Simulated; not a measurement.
# CH2BF2N: one molecule under many settings

How do the results and run time of CH2BF2N respond when the settings are drawn wide?

Computed with an electronic-structure code, Gaussian basis. Level: the settings change from run to run.

## Step 1: The relaxed structure

An earlier PBE0-D4 in a triple-zeta def2 set relaxation fixed the geometry.

SMILES `FB1NC1F`, 7 atoms, charge 0, spin multiplicity 1.

Atoms are counted from 1 here; the program's logs count them from 0.

Bond lengths: F1–B2 1.310 Å, B2–N3 1.355 Å, B2–C4 1.536 Å, N3–C4 1.445 Å, N3–H6 1.006 Å, C4–F5 1.379 Å, C4–H7 1.088 Å. Angles: F1–B2–N3 144.3°, F1–B2–C4 156.1°, N3–B2–C4 59.6°, B2–N3–C4 66.4°, B2–N3–H6 159.6°, C4–N3–H6 133.9°, B2–C4–N3 54.0°, B2–C4–F5 120.9°, B2–C4–H7 128.7°, N3–C4–F5 115.0°, N3–C4–H7 118.1°, F5–C4–H7 108.1°.

Geometry (Å):

```mol
CH2BF2N
  3D, bonds by distance, orders not assigned

  7  7  0  0  0  0  0  0  0  0999 V2000
   -2.2235    0.2521    0.3839 F   0  0
   -0.9361    0.1446    0.1668 B   0  0
    0.2912    0.4029    0.6792 N   0  0
    0.3288   -0.2736   -0.5971 C   0  0
    0.7830   -1.5748   -0.5544 F   0  0
    0.9979    0.7521    1.3043 H   0  0
    0.8196    0.2286   -1.4285 H   0  0
  1  2  8  0
  2  3  8  0
  3  4  8  0
  4  5  8  0
  3  6  8  0
  4  7  8  0
  2  4  8  0
M  END
```

## Step 2: rPW86-PBE/cc-pVDZ

Set apart from the defaults: D3(BJ) with three-body dispersion, high accuracy.

The input, in.yaml:

```yaml
crystal:
  periodic: [false, false, false]
  atoms:
    - {symbol: F, position_ang: [-2.223499, 0.252134, 0.383869]}
    - {symbol: B, position_ang: [-0.936097, 0.144603, 0.166841]}
    - {symbol: N, position_ang: [0.291206, 0.402900, 0.679221]}
    - {symbol: C, position_ang: [0.328844, -0.273564, -0.597056]}
    - {symbol: F, position_ang: [0.782999, -1.574754, -0.554399]}
    - {symbol: H, position_ang: [0.997898, 0.752068, 1.304312]}
    - {symbol: H, position_ang: [0.819649, 0.228611, -1.428488]}
basis:
  gaussian: {orbitals: cc-pVDZ}
hamiltonian: {xc: {name: rPW86-PBE}, dispersion: d3bjatm}
accuracy: high
output: {forces: true}
```

Command:

```bash
> dft run in.yaml --threads 2 --pin off --events-out ev --progress --plain --max-ram 4352MiB
```

What it wrote:

```text
Functional definition: rPW86-PBE
  name "rPW86-PBE"
  cite "Murray, Lee & Langreth, J. Chem. Theory Comput. 5, 2754 (2009) doi:10.1021/ct900365q"
  cite "Perdew, Burke & Ernzerhof, Phys. Rev. Lett. 77, 3865 (1996) doi:10.1103/PhysRevLett.77.3865"
  parent pbe
  exchange = rpw86_x
  correlation = pbe_c
1781 factors; integrals over basis functions are off by at most 3.2e-9 eV
mean field evaluation 1: about -8678.8415 eV, gradient 6.0e1 eV
mean field evaluation 2: about -8661.7681 eV, gradient 1.0e2 eV
mean field evaluation 4: about -8685.9995 eV, gradient 6.5e0 eV
mean field evaluation 8: about -8686.0642 eV, gradient 6.0e-1 eV
mean field evaluation 16: about -8686.0648 eV, gradient 1.7e-5 eV
mean field -8686.06484962 eV, -319.2069955974 hartree, gradient 2.3e-8 eV, S^2 0.000000; 0 other end points of the search recorded, 0 dependent functions left out
the calculation of the forces begins
reference -8686.06486013 eV, -319.2069959836 hartree; 19, 19 occupied and 61, 61 virtual orbitals, 1781 factors
Total energy: -8686.16096126 eV, -319.2105276349 hartree
Atom 0 at    -2.223499     0.252134     0.383869 Å, force    -1.193456     0.105951     0.235781 eV/Å
Atom 1 at    -0.936097     0.144603     0.166841 Å, force     0.211373    -0.129432    -0.363176 eV/Å
Atom 2 at     0.291206     0.402900     0.679221 Å, force     0.132588     0.318704     0.508570 eV/Å
Atom 3 at     0.328844    -0.273564    -0.597056 Å, force    -0.212573     0.210008    -0.376996 eV/Å
Atom 4 at     0.782999    -1.574754    -0.554399 Å, force     0.347778    -1.045815     0.001588 eV/Å
Atom 5 at     0.997898     0.752068     1.304312 Å, force     0.488343     0.229002     0.443993 eV/Å
Atom 6 at     0.819649     0.228611    -1.428488 Å, force     0.225947     0.311581    -0.449761 eV/Å
Dipole moment:     0.236284     0.361825     0.139813 e Å
```

Wall time 8 s (2 threads of Arm Neoverse V1, shared host).

Largest force 1.221 eV/Å, dipole 2.18 D.

## Step 3: B3LYP/ANO-RCC-VTZP

Edit in.yaml of step 2 so:

```diff
@@ -11,5 +11,4 @@
 basis:
-  gaussian: {orbitals: cc-pVDZ}
-hamiltonian: {xc: {name: rPW86-PBE}, dispersion: d3bjatm}
-accuracy: high
+  gaussian: {orbitals: ANO-RCC-VTZP}
+hamiltonian: {xc: {name: B3LYP}}
 output: {forces: true}
```

The command is unchanged.

What it wrote:

```text
Functional definition: B3LYP
  name "B3LYP"
  cite "Stephens, Devlin, Chabalowski & Frisch, J. Phys. Chem. 98, 11623 (1994) doi:10.1021/j100096a001"
  cite "Becke, Phys. Rev. A 38, 3098 (1988) doi:10.1103/PhysRevA.38.3098"
  cite "Lee, Yang & Parr, Phys. Rev. B 37, 785 (1988) doi:10.1103/PhysRevB.37.785"
  cite "Vosko, Wilk & Nusair, Can. J. Phys. 58, 1200 (1980) doi:10.1139/p80-159"
  parameter a0 = 0.2
  parameter ax = 0.72
  parameter ac = 0.81
  exchange = (1 - a0 - ax)*slater_x + ax*b88_x + a0*exact_x
  correlation = (1 - ac)*vwn_rpa_c + ac*lyp_c
1256 factors; their error is unknown
mean field evaluation 1: about -8674.0581 eV, gradient 6.2e1 eV
mean field evaluation 2: about -8666.1076 eV, gradient 8.5e1 eV
mean field evaluation 4: about -8680.6474 eV, gradient 5.0e0 eV
mean field evaluation 8: about -8680.6853 eV, gradient 1.2e-1 eV
mean field evaluation 16: about -8680.6962 eV, gradient 2.7e-4 eV
mean field -8680.69615118 eV, -319.0096995688 hartree, gradient 5.5e-5 eV, S^2 0.000000; 0 other end points of the search recorded, 0 dependent functions left out
the calculation of the forces begins
reference -8680.69644326 eV, -319.0097103024 hartree; 19, 19 occupied and 159, 159 virtual orbitals, 1256 factors
Total energy: -8680.69644326 eV, -319.0097103024 hartree
Relativity: scalar
Atom 0 at    -2.223499     0.252134     0.383869 Å, force    -0.125702     0.004396     0.012710 eV/Å
Atom 1 at    -0.936097     0.144603     0.166841 Å, force     0.051732     0.012083     0.013308 eV/Å
Atom 2 at     0.291206     0.402900     0.679221 Å, force     0.017514     0.135570     0.253724 eV/Å
Atom 3 at     0.328844    -0.273564    -0.597056 Å, force    -0.070344     0.348287    -0.344301 eV/Å
Atom 4 at     0.782999    -1.574754    -0.554399 Å, force     0.161245    -0.444621    -0.007057 eV/Å
Atom 5 at     0.997898     0.752068     1.304312 Å, force    -0.000103     0.006257     0.003814 eV/Å
Atom 6 at     0.819649     0.228611    -1.428488 Å, force    -0.034343    -0.061973     0.067802 eV/Å
Dipole moment:     0.223713     0.427448     0.122211 e Å
```

It took 9 s on 2 threads of Arm Neoverse V1, shared host; peak memory 0.5 GiB.

Largest force 0.495 eV/Å, dipole 2.39 D.

## Step 4: wPBEh/aug-cc-pVDZ

Edit in.yaml of step 3 so:

```diff
@@ -11,4 +11,4 @@
 basis:
-  gaussian: {orbitals: ANO-RCC-VTZP}
-hamiltonian: {xc: {name: B3LYP}}
+  gaussian: {orbitals: aug-cc-pVDZ}
+hamiltonian: {xc: {name: wPBEh}}
 output: {forces: true}
```

The command is unchanged.

What it wrote:

```text
Functional definition: wPBEh
  name "wPBEh"
  cite "Heyd, Scuseria & Ernzerhof, J. Chem. Phys. 118, 8207 (2003) doi:10.1063/1.1564060"
  cite "Krukau, Vydrov, Izmaylov & Scuseria, J. Chem. Phys. 125, 224106 (2006) doi:10.1063/1.2404663"
  cite "Heyd & Scuseria, J. Chem. Phys. 120, 7274 (2004) doi:10.1063/1.1668634"
  cite "Ernzerhof & Perdew, J. Chem. Phys. 109, 3313 (1998) doi:10.1063/1.476928"
  cite "Perdew, Burke & Ernzerhof, Phys. Rev. Lett. 77, 3865 (1996) doi:10.1103/PhysRevLett.77.3865"
  parent pbe
  parameter a = 0.25
  parameter omega = 0.11/bohr
  exchange = wpbe_x - a*pbe_x_sr(omega) + a*exact_x_sr(omega)
  correlation = pbe_c
1149 factors; their error is unknown
176 factors; integrals over basis functions are off by at most 6.7e-7 eV
mean field evaluation 1: about -8656.1205 eV, gradient 5.9e1 eV
mean field evaluation 2: about -8648.2601 eV, gradient 8.1e1 eV
mean field evaluation 4: about -8663.0466 eV, gradient 4.6e0 eV
mean field evaluation 8: about -8663.1112 eV, gradient 3.3e-1 eV
mean field evaluation 16: about -8663.1114 eV, gradient 2.1e-5 eV
mean field -8663.11143134 eV, -318.3634730340 hartree, gradient 2.2e-5 eV, S^2 0.000000; 0 other end points of the search recorded, 0 dependent functions left out
the calculation of the forces begins
reference -8663.11149274 eV, -318.3634752904 hartree; 19, 19 occupied and 114, 114 virtual orbitals, 1149 factors
Total energy: -8663.11149274 eV, -318.3634752904 hartree
Atom 0 at    -2.223499     0.252134     0.383869 Å, force    -0.707654     0.052128     0.098779 eV/Å
Atom 1 at    -0.936097     0.144603     0.166841 Å, force     0.373967    -0.065825    -0.097130 eV/Å
Atom 2 at     0.291206     0.402900     0.679221 Å, force     0.061326     0.022058     0.077722 eV/Å
Atom 3 at     0.328844    -0.273564    -0.597056 Å, force    -0.129316     0.268006    -0.074087 eV/Å
Atom 4 at     0.782999    -1.574754    -0.554399 Å, force     0.146685    -0.442930     0.022234 eV/Å
Atom 5 at     0.997898     0.752068     1.304312 Å, force     0.155735     0.081808     0.141467 eV/Å
Atom 6 at     0.819649     0.228611    -1.428488 Å, force     0.099257     0.084754    -0.168987 eV/Å
Dipole moment:     0.231351     0.422517     0.126752 e Å
```

Wall time 3.2 s (2 threads of Arm Neoverse V1, shared host).

Largest force 0.716 eV/Å, dipole 2.39 D.

## Step 5: rPW86-PBE/def2-mTZVP

This run has a grid of angular degree 47, rVV10 dispersion, relativity set to scalar.

Edit in.yaml of step 4 so:

```diff
@@ -11,4 +11,4 @@
 basis:
-  gaussian: {orbitals: aug-cc-pVDZ}
-hamiltonian: {xc: {name: wPBEh}}
+  gaussian: {orbitals: def2-mTZVP, final_grid: {core_spheres: 20, valence_spheres: 16, degree: 47}}
+hamiltonian: {xc: {name: rPW86-PBE}, dispersion: rvv10, pseudopotentials: {relativity: scalar}}
 output: {forces: true}
```

The command is unchanged.

What it wrote:

```text
Functional definition: rPW86-PBE+rVV10
  name "rPW86-PBE+rVV10"
  cite "Murray, Lee & Langreth, J. Chem. Theory Comput. 5, 2754 (2009) doi:10.1021/ct900365q"
  cite "Perdew, Burke & Ernzerhof, Phys. Rev. Lett. 77, 3865 (1996) doi:10.1103/PhysRevLett.77.3865"
  cite "Vydrov & Van Voorhis, J. Chem. Phys. 133, 244103 (2010) doi:10.1063/1.3521275"
  cite "Sabatini, Gorni & de Gironcoli, Phys. Rev. B 87, 041108(R) (2013) doi:10.1103/PhysRevB.87.041108"
  parent "pbe"
  exchange = rpw86_x
  correlation = pbe_c + rvv10(6.3, 0.0093)
870 factors; their error is unknown
mean field evaluation 1: about -8681.3465 eV, gradient 7.4e1 eV
mean field evaluation 2: about -8656.4068 eV, gradient 1.2e2 eV
mean field evaluation 4: about -8691.1443 eV, gradient 1.1e1 eV
mean field evaluation 8: about -8691.3225 eV, gradient 8.2e-2 eV
mean field evaluation 16: about -8691.3069 eV, gradient 4.4e-5 eV
mean field -8691.30688984 eV, -319.3996370220 hartree, gradient 4.4e-5 eV, S^2 0.000000; 0 other end points of the search recorded, 0 dependent functions left out
the calculation of the forces begins
reference -8691.30698459 eV, -319.3996405043 hartree; 19, 19 occupied and 82, 82 virtual orbitals, 870 factors
Total energy: -8691.30698459 eV, -319.3996405043 hartree
Relativity: scalar
Atom 0 at    -2.223499     0.252134     0.383869 Å, force    -0.937313     0.073020     0.166561 eV/Å
Atom 1 at    -0.936097     0.144603     0.166841 Å, force     0.318052    -0.077314    -0.236905 eV/Å
Atom 2 at     0.291206     0.402900     0.679221 Å, force     0.003168     0.230877     0.382645 eV/Å
Atom 3 at     0.328844    -0.273564    -0.597056 Å, force    -0.286322     0.713893    -0.483032 eV/Å
Atom 4 at     0.782999    -1.574754    -0.554399 Å, force     0.432028    -1.209265    -0.007418 eV/Å
Atom 5 at     0.997898     0.752068     1.304312 Å, force     0.383325     0.177587     0.326715 eV/Å
Atom 6 at     0.819649     0.228611    -1.428488 Å, force     0.087062     0.091203    -0.148565 eV/Å
Dipole moment:     0.243254     0.412201     0.130546 e Å
```

Run time: 3.9 s. Hardware: 2 threads of Arm Neoverse V1, shared host.

Largest force 1.284 eV/Å, dipole 2.38 D.

(Continued in part 2 of 2.)
